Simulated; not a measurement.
# BeTe5: one candidate of a structure search, part 4 of 4

Where does this trial cell of BeTe5 go when cell and atoms are let free?

DFT PBE, scalar-relativistic, plane waves, PAW. Earlier steps stand in the parts before.

### 6 Variant: basis.precision f64, eigensolver.kind davidson

File input.yaml:

```yaml
crystal:
  lattice:
    - [3.5342579004, 0.0, 0.0]
    - [0.0, 3.5342579004, 0.0]
    - [0.0, 0.0, 12.6148596233]
  atoms:
    - { symbol: Be, position: [0.5, 0.5, 0.0] }
    - { symbol: Te, position: [0.5, 0.5, 0.332733123] }
    - { symbol: Te, position: [0.5, 0.5, 0.667266877] }
    - { symbol: Te, position: [0.0, 0.0, 0.1120452545] }
    - { symbol: Te, position: [0.0, 0.0, 0.8879547455] }
    - { symbol: Te, position: [0.0, 0.0, 0.5] }
basis:
  ecutwfc: 420
  precision: f64
kpoints:
  mp_grid: { grid: [10, 10, 4] }
hamiltonian:
  xc: pbe
scf:
  occupations: { method: gaussian, width: 0.1 }
  eigensolver: { kind: davidson }
output:
  forces: true
  eigenvalues: true
  stress: true
```

On the command line:

```
> dft run input.yaml --threads 1 --pin off --max-ram 2560MiB --backend cpu --events-out ev --progress --plain --runs-dir out
```

The log of the run, cut to the lines that bear on the results:

```text
Warning: RAYON_NUM_THREADS=1 ignored (pool sized by the plan → 1); use --threads N
[...]
Pseudopotentials: kind: paw
Pseudopotential: Be, paw, valence charge 2, recommended cutoff 420 eV (normal), Be.paw
Pseudopotential: Te, paw, valence charge 16, recommended cutoff 420 eV (normal), Te.paw
Functional definition: PBE
[...]
Crystal: 6 atoms, lattice volume = 157.572 Å³
[...]
  atom   3  Te    -0.00000000     0.00000000     0.00006816
  atom   4  Te     0.00000000     0.00000000     0.00070771
  atom   5  Te     0.00000000     0.00000000    -0.00070771
  atom   6  Te     0.00000000     0.00000000     0.00000000
[...]
--- Stress (GPa, compression-positive) ---
       -0.003901       0.000000       0.000000
        0.000000      -0.003901      -0.000000
        0.000000      -0.000000       0.000035
  P = ⅓ Tr σ = -0.0026 GPa (-0.026 kbar)
--- Band table (eV; the first three rows and the last of 63) ---
[...]
```

Run time: 71 s. Hardware: 1 thread of Intel Xeon at 2.50GHz (Skylake/Cascade Lake), shared host; peak memory 0.57 GiB.

| run | ending | energy change | pressure (GPa) | gap (eV) | force (eV/Å) | cycles | time |
| --- | --- | --- | --- | --- | --- | --- | --- |
| step 5 | converged | 0 | 0.0 | 0.00 | 0.00 | - | 6.8 min |
| variant | converged | 0.0 meV/atom | 0.0 | 0.00 | 0.00 | 8 | 71 s |

With the changed arithmetic precision and solver the energy agrees within 0.5 meV/atom.

### 7 Results

This closing draws on all 4 parts. Changes of volume or cell count from the first structure of part 1.

| quantity | value |
| --- | --- |
| symmetry at the end (tolerance 0.05 Å) | space group P4/mmm (No. 123) |
| conventional cell | a = 3.534 Å, b = 3.534 Å, c = 12.615 Å, α = 90.00°, β = 90.00°, γ = 90.00° |
| volume | 26.26 Å³/atom |
| energy over the elements | +0.40 eV/atom |
| gap on the mesh | none (metal) |

**Reading.** The space group P4/mmm (No. 123) is kept, and the volume per atom shrinks by 17.5 % from the first guess. With a positive formation energy it can't be a ground state. No finished test with a distortion of lower symmetry is shown, so the end may be a saddle point. The runs treat Te without spin-orbit coupling. 
